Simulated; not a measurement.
# SiC: a line through an energy map

How does the energy of SiC (P6_3mc, No. 186; 8 atoms in the cell) vary with amplitude of mode 5 (257 cm⁻¹), at amplitude of mode 4 (257 cm⁻¹) = −0.076 Å?

Program: an electronic-structure code. Level of theory: DFT PBE, scalar-relativistic, plane waves, PAW. These are calculated values, not measurements.

5 further runs of the same task are left out: 1 that didn't finish, 4 set aside as unsound or not needed.

## Step 1: Starting point

The structure is hexagonal, space group P6_3mc (No. 186). Conventional cell: a = 3.092 Å, b = 3.092 Å, c = 5.074 Å, α = 90.00°, β = 90.00°, γ = 120.00°. Around Si (site symmetry 3m) lie 4 C at 1.89 to 1.91 Å. Around C (site symmetry 3m) lie 4 Si at 1.89 to 1.91 Å.

Coordinates:

```
CELL_PARAMETERS angstrom
3.09204 0.00000 0.00000
-1.54602 2.67778 0.00000
0.00000 0.00000 5.07390
ATOMIC_POSITIONS crystal
Si 0.33333 0.66667 0.00456
Si 0.66667 0.33333 0.50456
C 0.33333 0.66667 0.38044
C 0.66667 0.33333 0.88044
```

It is the result of an earlier relaxation at this level (volume 10.50 Å³/atom; gap on the mesh: 2.31 eV).

## Step 2: The scan

The energy is mapped over two normal modes frozen in (zone-centre modes of the cell shown, which folds in the wave vector (0, 1/2, 0) of the primitive cell).

- amplitude of mode 4 (257 cm⁻¹), largest displacement: 7 values from −0.114 to 0.114 Å
- amplitude of mode 5 (257 cm⁻¹), largest displacement: 7 values from −0.114 to 0.114 Å

Nothing else is relaxed (the cell and all other modes fixed). Energies count from the relaxed high-symmetry cell. Points are written as (first, second).

The modes come from a phonon run on the reference cell, made beforehand.

Displacement patterns for an amplitude of 1 (Å):

```csv
atom,x1,y1,z1,x2,y2,z2
Si1,-0.096,0.000,0.000,1.000,0.000,0.000
Si2,1.000,0.000,0.000,0.092,0.000,0.000
Si3,-1.000,0.000,0.000,-0.092,0.000,0.000
Si4,0.096,0.000,0.000,-1.000,0.000,0.000
C5,-0.905,0.000,0.000,-0.090,0.000,0.000
C6,0.080,0.000,0.000,-0.906,0.000,0.000
C7,-0.080,0.000,0.000,0.906,0.000,0.000
C8,0.905,0.000,0.000,0.090,0.000,0.000
```

## Step 3: Point (−0.076 Å, −0.114 Å)

input.yaml

```yaml
crystal:
  lattice:
    - [-3.0920366051, 0.0, 0.0]
    - [0.0, 0.0, -5.073898483]
    - [0.0, -5.3555644989, 0.0]
  atoms:
    - { symbol: Si, position: [0.5345139387, 0.9954360994, 0.1666666667] }
    - { symbol: Si, position: [0.0279643601, 0.9954360994, 0.6666666667] }
    - { symbol: Si, position: [-0.0279643601, 0.4954360994, 0.3333333333] }
    - { symbol: Si, position: [0.4654860613, 0.4954360994, 0.8333333333] }
    - { symbol: C, position: [0.4744381044, 0.6195639006, 0.1666666667] }
    - { symbol: C, position: [-0.0314458845, 0.6195639006, 0.6666666667] }
    - { symbol: C, position: [0.0314458845, 0.1195639006, 0.3333333333] }
    - { symbol: C, position: [0.5255618956, 0.1195639006, 0.8333333333] }
basis:
  ecutwfc: 520.0
kpoints:
  mp_grid: { grid: [10, 6, 6] }
hamiltonian:
  xc: pbe
  pseudopotentials: { kind: paw, paw: { folder: soft_1 } }
scf:
  occupations: { method: gaussian, width: 0.05 }
output:
  forces: true
  stress: true
  eigenvalues: true
  write_density: true
  write_potential: true
  elf: true
  volumetric_format: npy
```

On the command line:

```sh
$ dft run input.yaml --threads 2 --pin off --max-ram 4096MiB --backend cpu --events-out ev --progress --plain --runs-dir out
```

Output:

```text
Warning: RAYON_NUM_THREADS=2 ignored (pool sized by the plan → 2); use --threads N
Engine: dft, aarch64-unknown-linux-gnu
Pseudopotentials: kind: paw
Pseudopotential: Si, paw, valence charge 4, recommended cutoff 420 eV (normal), <dir>
Pseudopotential: C, paw, valence charge 4, recommended cutoff 420 eV (normal), <dir>
Functional definition: PBE
  parameter kappa = 0.804
  parameter beta = 0.06672455060314922
  exchange = pbe_x(kappa = kappa, mu = beta*pi^2/3)
  correlation = pbe_c(beta = beta)
Crystal: 8 atoms, lattice volume = 84.022 Å³
Basis set: ecut = 520 eV, 2239 PW (Γ), exchange–correlation on 48×80×80 points (8 copies of the dense FFT grid, shifted against one another)
Bands: 24, of which v1, the nominal top of the filled ones, is band 16 counted from 1 (15 counted from 0)
Symmetry: 2 space group operations
Space group: P21 (ITA 4), of the structure as read, at distance tolerance 4.4e-5 Å
k-points: 128 of 360 (time reversal used)
Non-local potential: Si, projectors of the file, l = 0: 2, l = 1: 2, l = 2: 1
Non-local potential: C, projectors of the file, l = 0: 2, l = 1: 2, l = 2: 1
PAW form: soft (Blöchl's): semilocal exchange-correlation on the pseudo side does not see the compensation charge
PAW one-centre angular grid: Si, 110 points (default); XC on 64 Gauss nodes
PAW one-centre angular grid: C, 110 points (default); XC on 64 Gauss nodes
Initial density: superposition of atomic densities (chi_scale 0.1, normalization cell, long waves kept (reshape's long-wave potential 0.00 eV rms))
Initial wavefunctions: pseudopotential atomic-orbital guess
Functional: x = pbe(κ = 0.804, μ = 0.2195149727645171), c = pbe(β = 0.06672455060314922)
SCF iter   1: F=—  HF=-3554.276632 eV  |F-HF|=—  |Δ(HF+E_count)|=         —  Δρ=1.35e-1  dr2=1.90e1  ethr=3.10e-3  ⟨swp⟩=6.4  Hψ=17613  notcnv=0  defer=4
preconditioner: auto → none  [insulator: Δε(μ)=4.204 eV  Ē_g=12.582 eV  σ=0.050 eV  W_gap=1.00  n_scr=10 (ndim 8)  ℏωp=22.9 eV  f_vac=0.000  D(μ)=0.00/eV (n_scr^D=0)  ε∞_Penn≈4.3]
SCF iter   2: F=—  HF=-3548.789699 eV  |F-HF|=—  |Δ(HF+E_count)|=    5.49e0  Δρ=4.95e-2  dr2=1.30e0  ethr=3.10e-3  ⟨swp⟩=4.1  Hψ=8821  notcnv=0  defer=416
SCF iter   3: F=—  HF=-3548.470121 eV  |F-HF|=—  |Δ(HF+E_count)|=   3.20e-1  Δρ=1.96e-2  dr2=1.68e-1  ethr=3.10e-3  ⟨swp⟩=2.4  Hψ=5852  notcnv=0  defer=412
SCF iter   4: F=—  HF=-3548.461494 eV  |F-HF|=—  |Δ(HF+E_count)|=   8.63e-3  Δρ=1.49e-3  dr2=1.33e-3  ethr=5.24e-4  ⟨swp⟩=2.0  Hψ=3296  notcnv=0  defer=412
SCF iter   5: F=—  HF=-3548.461967 eV  |F-HF|=—  |Δ(HF+E_count)|=   4.74e-4  Δρ=2.66e-4  dr2=2.68e-5  ethr=4.16e-6  ⟨swp⟩=2.3  Hψ=4736  notcnv=0  defer=412
SCF iter   6: F=—  HF=-3548.462091 eV  |F-HF|=—  |Δ(HF+E_count)|=   1.24e-4  Δρ=1.73e-4  dr2=5.41e-5  ethr=8.37e-8  ⟨swp⟩=2.5  Hψ=5347  notcnv=0  defer=412
SCF iter   7: F=—  HF=-3548.462079 eV  |F-HF|=—  |Δ(HF+E_count)|=   1.27e-5  Δρ=4.71e-5  dr2=2.11e-6  ethr=8.37e-8  ⟨swp⟩=2.5  Hψ=5277  notcnv=0  defer=412
SCF iter   8: F=-3548.462078 eV  HF=-3548.462078 eV  |F-HF|=5.03e-8  |Δ(HF+E_count)|=   5.66e-7  Δρ=1.01e-5  dr2=7.57e-8  ethr=3.13e-10  ⟨swp⟩=16.5  Hψ=27671  notcnv=0
SCF 1 converged in 8 iterations: F = -3548.462078 eV  dr2 = 7.57e-8
SCF converged after 8 iterations
Free energy (F): -3548.462078 eV
Harris-Foulkes:  -3548.462078 eV  (|F-HF|=5.03e-8)
Internal energy: -3548.462078 eV  (E = F + TS)
E sigma→0 (E₀):  -3548.462078 eV
Fermi energy:    10.664400 eV
--- Per-component energies (eV) ---
  E_band       = 110.467257
  E_kinetic    = 529.894827
  E_local      = -386.948128  (includes V_loc(G=0)·N_el)
  E_nonlocal   = 180.008451
  E_hartree    = 129.026944
  E_xc         = -421.554174
  E_vxc        = -433.337603  (∫ρ·V_xc dr)
  E_paw        = -2446.221021  (= ΣΔE_a)
  E_vpaw       = -37.204667  (= ΣTr[D̂ρ^β])
  E_aug_tail   = 0.000053  (compensation charges beyond the density's cutoff)
  E_ewald      = -1132.669030
  E_smearing   = -0.000000  (= −TS)
  E_closure    = -0.000000  (closes the sum)
  Σ components = -3548.462078   (vs F -3548.462078, Δ=0.00e0)
--- Forces (eV/Å), atoms counted from 1 ---
  atom   1  Si     0.72268372     0.03320900     0.04156140
  atom   2  Si     0.58332098     0.02972467     0.04320568
  atom   3  Si    -0.58332098    -0.02972467     0.04320568
  atom   4  Si    -0.72268372    -0.03320900     0.04156140
  atom   5  C     -0.23611394     0.00565985    -0.04184895
  atom   6  C     -0.28884017     0.00975747    -0.04287491
  atom   7  C      0.28884017    -0.00975747    -0.04287491
  atom   8  C      0.23611394    -0.00565985    -0.04184895
  max |Σ_I F_I| component: 8.64e-5 eV/Å
--- Stress (GPa, compression-positive) ---
       -0.817338      -0.714746       0.000000
       -0.714738       0.159008      -0.000000
        0.000000      -0.000000      -0.205520
  P = ⅓ Tr σ = -0.2880 GPa (-2.880 kbar)
--- Band table (eV; the first three rows and the last of 128) ---
  k-point 0: bands = ["-6.0072", "-2.7360", "-2.5005", "-1.2707", "0.8454", "1.7100", "3.1716", "4.0726", "6.1496", "6.2810", "8.1335", "8.1542", "8.1728", "9.2307", "9.3937", "9.5946", "12.2809", "13.6487", "14.1238", "15.3672", "15.7073", "16.0289", "16.3846", "16.4045"]
  k-point 1: bands = ["-5.8882", "-3.2993", "-2.3988", "-1.0055", "0.9547", "1.6794", "3.5662", "3.9081", "6.2746", "6.7542", "7.4611", "7.9391", "8.2498", "8.8917", "9.2992", "9.4212", "12.4261", "13.8038", "14.5149", "15.4288", "15.8952", "16.1118", "16.4416", "16.4781"]
  k-point 2: bands = ["-5.5341", "-4.1829", "-2.1023", "-1.1556", "1.2732", "2.0526", "3.3051", "5.0697", "5.9811", "6.5531", "7.4594", "7.6501", "7.8505", "8.4848", "8.9581", "9.1915", "12.8446", "14.2464", "14.3099", "16.0122", "16.3102", "16.4096", "16.5407", "16.7103"]
  k-point 127: bands = ["-1.8895", "-1.8895", "-1.8557", "-1.8557", "1.2141", "1.2141", "1.2541", "1.2541", "6.9360", "6.9360", "6.9516", "6.9516", "7.1863", "7.1863", "7.2934", "7.2934", "12.6311", "12.6311", "12.6745", "12.6745", "14.5260", "14.5260", "14.6700", "14.6700"]
```

Wall time 42 s (2 threads of Arm Neoverse N1, shared host); peak memory 0.53 GiB.

Density in a lattice plane of the grid's cell (edges 5.07 and 5.36 Å, at 0.028 of the third edge), which holds Si and C.

Ten even steps from '0' (0.05 e/Å³) to '9' (1.72 e/Å³):
```
0000000000000000000000
0000000000000000000000
1111000000112211100001
1111000001124443211111
1111100001246886532211
0011100001258999754210
0011100001258999754210
1111100001247997543211
2332110001245665322112
3444321111234432111112
4676532211123321100012
5899864321111111000012
5999985421000111000013
5899975421001111000012
4788753221111111000012
2444322111111111000001
1121110000111110000001
0000000000000000000000
0000000000000000000000
0000000000000000000000
```
Columns run along the first of these edges and rows up along the second, over one cell in 22 and 20 even steps from the bottom left corner. Atoms in the plane (fractional): Si at (1.00, 0.67), C at (0.12, 0.33).

ELF in the same plane.

Values, 12 rows by 12 columns:
```
0.18 0.16 0.09 0.05 0.05 0.13 0.25 0.25 0.17 0.10 0.07 0.11
0.35 0.39 0.26 0.10 0.09 0.35 0.67 0.71 0.60 0.50 0.38 0.26
0.24 0.34 0.34 0.13 0.10 0.49 0.78 0.68 0.63 0.81 0.78 0.29
0.45 0.20 0.24 0.11 0.09 0.48 0.69 0.21 0.29 0.87 0.89 0.39
0.43 0.60 0.54 0.21 0.12 0.49 0.81 0.72 0.66 0.81 0.77 0.33
0.88 0.91 0.80 0.56 0.35 0.49 0.86 0.90 0.78 0.54 0.35 0.51
0.81 0.70 0.64 0.81 0.77 0.33 0.40 0.57 0.51 0.19 0.12 0.50
0.65 0.08 0.20 0.86 0.90 0.38 0.37 0.24 0.28 0.11 0.08 0.46
0.75 0.61 0.59 0.81 0.78 0.31 0.30 0.45 0.42 0.15 0.09 0.45
0.64 0.69 0.60 0.51 0.38 0.27 0.41 0.47 0.32 0.12 0.08 0.31
0.22 0.23 0.17 0.10 0.07 0.12 0.21 0.20 0.13 0.06 0.04 0.11
0.06 0.05 0.03 0.02 0.03 0.05 0.08 0.07 0.04 0.03 0.02 0.04
```
Columns run along the first of these edges and rows up along the second, over one cell in 12 and 12 even steps from the bottom left corner. Atoms in the plane (fractional): Si at (1.00, 0.67), C at (0.12, 0.33).

Both are smooth fields of the valence electrons: close to the nuclei they are not physical.

Maxima of ELF outside the ion cores: 0.93 on the C–Si line, 0.9 Å from C.

On the map this point reads 174 meV.

## Step 4: Changed: mixing.algorithm anderson, mixing.beta 0.1, mixing.ndim 8, accuracy high, ecutwfc left out

Changes to input.yaml since step 3:

```diff
@@ -14,4 +14,2 @@
     - { symbol: C, position: [0.5255618956, 0.1195639006, 0.8333333333] }
-basis:
-  ecutwfc: 520.0
 kpoints:
@@ -23,9 +21,7 @@
   occupations: { method: gaussian, width: 0.05 }
+  mixing: { algorithm: anderson, beta: 0.1, ndim: 8 }
 output:
   forces: true
+  eigenvalues: true
   stress: true
-  eigenvalues: true
-  write_density: true
-  write_potential: true
-  elf: true
-  volumetric_format: npy
+accuracy: high
```

On the command line:

```sh
$ dft run input.yaml --threads 2 --pin off --max-ram 4096MiB --backend cpu --events-out ev --progress --plain --runs-dir out
```

Output, cut to the lines that bear on the results:

```text
Warning: RAYON_NUM_THREADS=2 ignored (pool sized by the plan → 2); use --threads N
[...]
[... 4 set-up lines as earlier in the session ...]
[...]
Crystal: 8 atoms, lattice volume = 84.022 Å³
Basis set: ecut = 420 eV, 1639 PW (Γ), exchange–correlation on 50×80×90 points (8 copies of the dense FFT grid, shifted against one another)
Bands: 24, of which v1, the nominal top of the filled ones, is band 16 counted from 1 (15 counted from 0)
[... 2 set-up lines as earlier in the session ...]
k-points: 128 of 360 (time reversal used)
[...]
SCF iter   1: F=—  HF=-3554.268058 eV  |F-HF|=—  |Δ(HF+E_count)|=         —  Δρ=1.35e-1  dr2=1.89e1  ethr=3.10e-3  ⟨swp⟩=6.4  Hψ=17525  notcnv=0  defer=2
[...]
Free energy (F): -3548.454944 eV
[...]
E sigma→0 (E₀):  -3548.454944 eV
Fermi energy:    10.664626 eV
[...]
--- Forces (eV/Å), atoms counted from 1 ---
  atom   1  Si     0.72267106     0.03313546     0.04160643
  atom   2  Si     0.58333833     0.02975525     0.04339773
  atom   3  Si    -0.58333833    -0.02975525     0.04339773
  atom   4  Si    -0.72267106    -0.03313546     0.04160643
  atom   5  C     -0.23585661     0.00575723    -0.04199846
  atom   6  C     -0.28853417     0.00959854    -0.04300411
  atom   7  C      0.28853417    -0.00959854    -0.04300411
  atom   8  C      0.23585661    -0.00575723    -0.04199846
[...]
--- Stress (GPa, compression-positive) ---
       -0.808289      -0.713821       0.000000
       -0.713814       0.167648      -0.000000
        0.000000      -0.000000      -0.200662
  P = ⅓ Tr σ = -0.2804 GPa (-2.804 kbar)
--- Band table (eV; the first three rows and the last of 128) ---
[... band rows left out ...]
[...]
```

Run time: 39 s. Hardware: 2 threads of Arm Neoverse N1, shared host; peak memory 0.45 GiB.

```csv
run,ending,energy change,pressure (GPa),gap (eV),force (eV/Å),cycles,time
step 3,converged,0,-0.3,2.14,0.72,8,42 s
variant,converged,+0.9 meV/atom,-0.3,2.14,0.72,16,39 s
```

Changing the mixing, accuracy level and cutoff moves the energy by +0.9 meV/atom.

## Step 5: Grid point (−0.076 Å, −0.076 Å)

input.yaml

```yaml
crystal:
  lattice:
    - [-3.0920366051, 0.0, 0.0]
    - [0.0, 0.0, -5.073898483]
    - [0.0, -5.3555644989, 0.0]
  atoms:
    - { symbol: Si, position: [0.5222243041, 0.9954360994, 0.1666666667] }
    - { symbol: Si, position: [0.0268359965, 0.9954360994, 0.6666666667] }
    - { symbol: Si, position: [-0.0268359965, 0.4954360994, 0.3333333333] }
    - { symbol: Si, position: [0.4777756959, 0.4954360994, 0.8333333333] }
    - { symbol: C, position: [0.4755461592, 0.6195639006, 0.1666666667] }
    - { symbol: C, position: [-0.0203108036, 0.6195639006, 0.6666666667] }
    - { symbol: C, position: [0.0203108036, 0.1195639006, 0.3333333333] }
    - { symbol: C, position: [0.5244538408, 0.1195639006, 0.8333333333] }
basis:
  ecutwfc: 520.0
kpoints:
  mp_grid: { grid: [10, 6, 6] }
hamiltonian:
  xc: pbe
  pseudopotentials: { kind: paw, paw: { folder: soft_1 } }
scf:
  occupations: { method: gaussian, width: 0.05 }
output:
  forces: true
  stress: true
  eigenvalues: true
```

On the command line:

```sh
$ dft run input.yaml --threads 2 --pin off --max-ram 4096MiB --backend cpu --events-out ev --progress --plain --runs-dir out
```

Output, cut to the lines that bear on the results:

```text
Warning: RAYON_NUM_THREADS=2 ignored (pool sized by the plan → 2); use --threads N
[...]
[... 4 set-up lines as earlier in the session ...]
[...]
Crystal: 8 atoms, lattice volume = 84.022 Å³
Basis set: ecut = 520 eV, 2239 PW (Γ), exchange–correlation on 48×80×80 points (8 copies of the dense FFT grid, shifted against one another)
Bands: 24, of which v1, the nominal top of the filled ones, is band 16 counted from 1 (15 counted from 0)
[... 2 set-up lines as earlier in the session ...]
k-points: 128 of 360 (time reversal used)
[...]
SCF iter   1: F=—  HF=-3554.362239 eV  |F-HF|=—  |Δ(HF+E_count)|=         —  Δρ=1.35e-1  dr2=1.90e1  ethr=3.10e-3  ⟨swp⟩=6.4  Hψ=17586  notcnv=0  defer=5
[...]
SCF converged after 8 iterations
Free energy (F): -3548.529132 eV
[...]
E sigma→0 (E₀):  -3548.529132 eV
Fermi energy:    10.659588 eV
[...]
--- Forces (eV/Å), atoms counted from 1 ---
  atom   1  Si     0.46515134     0.01846913     0.02790403
  atom   2  Si     0.56307816     0.02049387     0.02698837
  atom   3  Si    -0.56307816    -0.02049387     0.02698837
  atom   4  Si    -0.46515134    -0.01846913     0.02790403
  atom   5  C     -0.22313849     0.00557202    -0.02770869
  atom   6  C     -0.18588326     0.00346269    -0.02716214
  atom   7  C      0.18588326    -0.00346269    -0.02716214
  atom   8  C      0.22313849    -0.00557202    -0.02770869
[...]
--- Stress (GPa, compression-positive) ---
       -0.511746      -0.550073       0.000000
       -0.550067       0.088960      -0.000000
        0.000000      -0.000000      -0.127669
  P = ⅓ Tr σ = -0.1835 GPa (-1.835 kbar)
--- Band table (eV; the first three rows and the last of 128) ---
[... band rows left out ...]
[...]
```

Wall time 31 s (2 threads of Arm Neoverse N1, shared host); peak memory 0.52 GiB.

That is 107 meV from the zero.

## Step 6: Point (−0.076 Å, −0.038 Å)

input.yaml

```yaml
crystal:
  lattice:
    - [-3.0920366051, 0.0, 0.0]
    - [0.0, 0.0, -5.073898483]
    - [0.0, -5.3555644989, 0.0]
  atoms:
    - { symbol: Si, position: [0.5099346695, 0.9954360994, 0.1666666667] }
    - { symbol: Si, position: [0.0257076328, 0.9954360994, 0.6666666667] }
    - { symbol: Si, position: [-0.0257076328, 0.4954360994, 0.3333333333] }
    - { symbol: Si, position: [0.4900653305, 0.4954360994, 0.8333333333] }
    - { symbol: C, position: [0.4766542141, 0.6195639006, 0.1666666667] }
    - { symbol: C, position: [-0.0091757227, 0.6195639006, 0.6666666667] }
    - { symbol: C, position: [0.0091757227, 0.1195639006, 0.3333333333] }
    - { symbol: C, position: [0.5233457859, 0.1195639006, 0.8333333333] }
basis:
  ecutwfc: 520.0
kpoints:
  mp_grid: { grid: [10, 6, 6] }
hamiltonian:
  xc: pbe
  pseudopotentials: { kind: paw, paw: { folder: soft_1 } }
scf:
  occupations: { method: gaussian, width: 0.05 }
output:
  forces: true
  stress: true
  eigenvalues: true
```

On the command line:

```sh
$ dft run input.yaml --threads 2 --pin off --max-ram 4096MiB --backend cpu --events-out ev --progress --plain --runs-dir out
```

Output, cut to the lines that bear on the results:

```text
[...]
SCF converged after 9 iterations
Free energy (F): -3548.569303 eV
[...]
E sigma→0 (E₀):  -3548.569303 eV
Fermi energy:    10.651528 eV
[...]
--- Forces (eV/Å), atoms counted from 1 ---
  atom   1  Si     0.20724064     0.01156418     0.01633240
  atom   2  Si     0.54141755     0.01642910     0.01385648
  atom   3  Si    -0.54141755    -0.01642910     0.01385648
  atom   4  Si    -0.20724064    -0.01156418     0.01633240
  atom   5  C     -0.21162512     0.00931441    -0.01575174
  atom   6  C     -0.08361374     0.00407097    -0.01442612
  atom   7  C      0.08361374    -0.00407097    -0.01442612
  atom   8  C      0.21162512    -0.00931441    -0.01575174
[...]
--- Stress (GPa, compression-positive) ---
       -0.323624      -0.391476       0.000000
       -0.391472       0.033358      -0.000000
        0.000000      -0.000000      -0.072281
  P = ⅓ Tr σ = -0.1208 GPa (-1.208 kbar)
--- Band table (eV; the first three rows and the last of 128) ---
  k-point 0: bands = ["-6.0101", "-2.7392", "-2.5008", "-1.2789", "0.8312", "1.7094", "3.1791", "4.0634", "6.1430", "6.2290", "8.1207", "8.1349", "8.2286", "9.3241", "9.3502", "9.5348", "12.2258", "13.6464", "14.1037", "15.4216", "15.8218", "16.1293", "16.2391"]
[...]
```

Wall time 36 s (2 threads of Arm Neoverse N1, shared host); peak memory 0.51 GiB.

On the map this point reads 67 meV.

## Step 7: Grid point (−0.076 Å, 0.000 Å)

input.yaml

```yaml
crystal:
  lattice:
    - [-3.0920366051, 0.0, 0.0]
    - [0.0, 0.0, -5.073898483]
    - [0.0, -5.3555644989, 0.0]
  atoms:
    - { symbol: Si, position: [0.4976450349, 0.9954360994, 0.1666666667] }
    - { symbol: Si, position: [0.0245792692, 0.9954360994, 0.6666666667] }
    - { symbol: Si, position: [-0.0245792692, 0.4954360994, 0.3333333333] }
    - { symbol: Si, position: [0.5023549651, 0.4954360994, 0.8333333333] }
    - { symbol: C, position: [0.4777622689, 0.6195639006, 0.1666666667] }
    - { symbol: C, position: [0.0019593582, 0.6195639006, 0.6666666667] }
    - { symbol: C, position: [-0.0019593582, 0.1195639006, 0.3333333333] }
    - { symbol: C, position: [0.5222377311, 0.1195639006, 0.8333333333] }
basis:
  ecutwfc: 520.0
kpoints:
  mp_grid: { grid: [10, 6, 6] }
hamiltonian:
  xc: pbe
  pseudopotentials: { kind: paw, paw: { folder: soft_1 } }
scf:
  occupations: { method: gaussian, width: 0.05 }
output:
  forces: true
  stress: true
  eigenvalues: true
```

On the command line:

```sh
$ dft run input.yaml --threads 2 --pin off --max-ram 4096MiB --backend cpu --events-out ev --progress --plain --runs-dir out
```

Output, cut to the lines that bear on the results:

```text
[...]
SCF converged after 9 iterations
Free energy (F): -3548.582608 eV
[...]
E sigma→0 (E₀):  -3548.582608 eV
Fermi energy:    10.640405 eV
[...]
--- Forces (eV/Å), atoms counted from 1 ---
  atom   1  Si    -0.05085821     0.01247692     0.00698531
  atom   2  Si     0.51853066     0.01772495     0.00435530
  atom   3  Si    -0.51853066    -0.01772495     0.00435530
  atom   4  Si     0.05085821    -0.01247692     0.00698531
  atom   5  C     -0.20145473     0.01689629    -0.00635743
  atom   6  C      0.01826898     0.01130115    -0.00497146
  atom   7  C     -0.01826898    -0.01130115    -0.00497146
  atom   8  C      0.20145473    -0.01689629    -0.00635743
[...]
--- Stress (GPa, compression-positive) ---
       -0.252693      -0.239047       0.000000
       -0.239044      -0.006167       0.000000
        0.000000       0.000000      -0.044625
  P = ⅓ Tr σ = -0.1012 GPa (-1.012 kbar)
--- Band table (eV; the first three rows and the last of 128) ---
  k-point 0: bands = ["-6.0106", "-2.7402", "-2.5003", "-1.2794", "0.8267", "1.7092", "3.1845", "4.0608", "6.1480", "6.2119", "8.1102", "8.1249", "8.2566", "9.3370", "9.3699", "9.5027", "12.2180", "13.6400", "14.0890", "15.4220", "15.8765", "16.0981", "16.2338"]
[...]
```

Run time: 35 s. Hardware: 2 threads of Arm Neoverse N1, shared host; peak memory 0.52 GiB.

On the map this point reads 54 meV.

(Continued in part 2 of 2.)
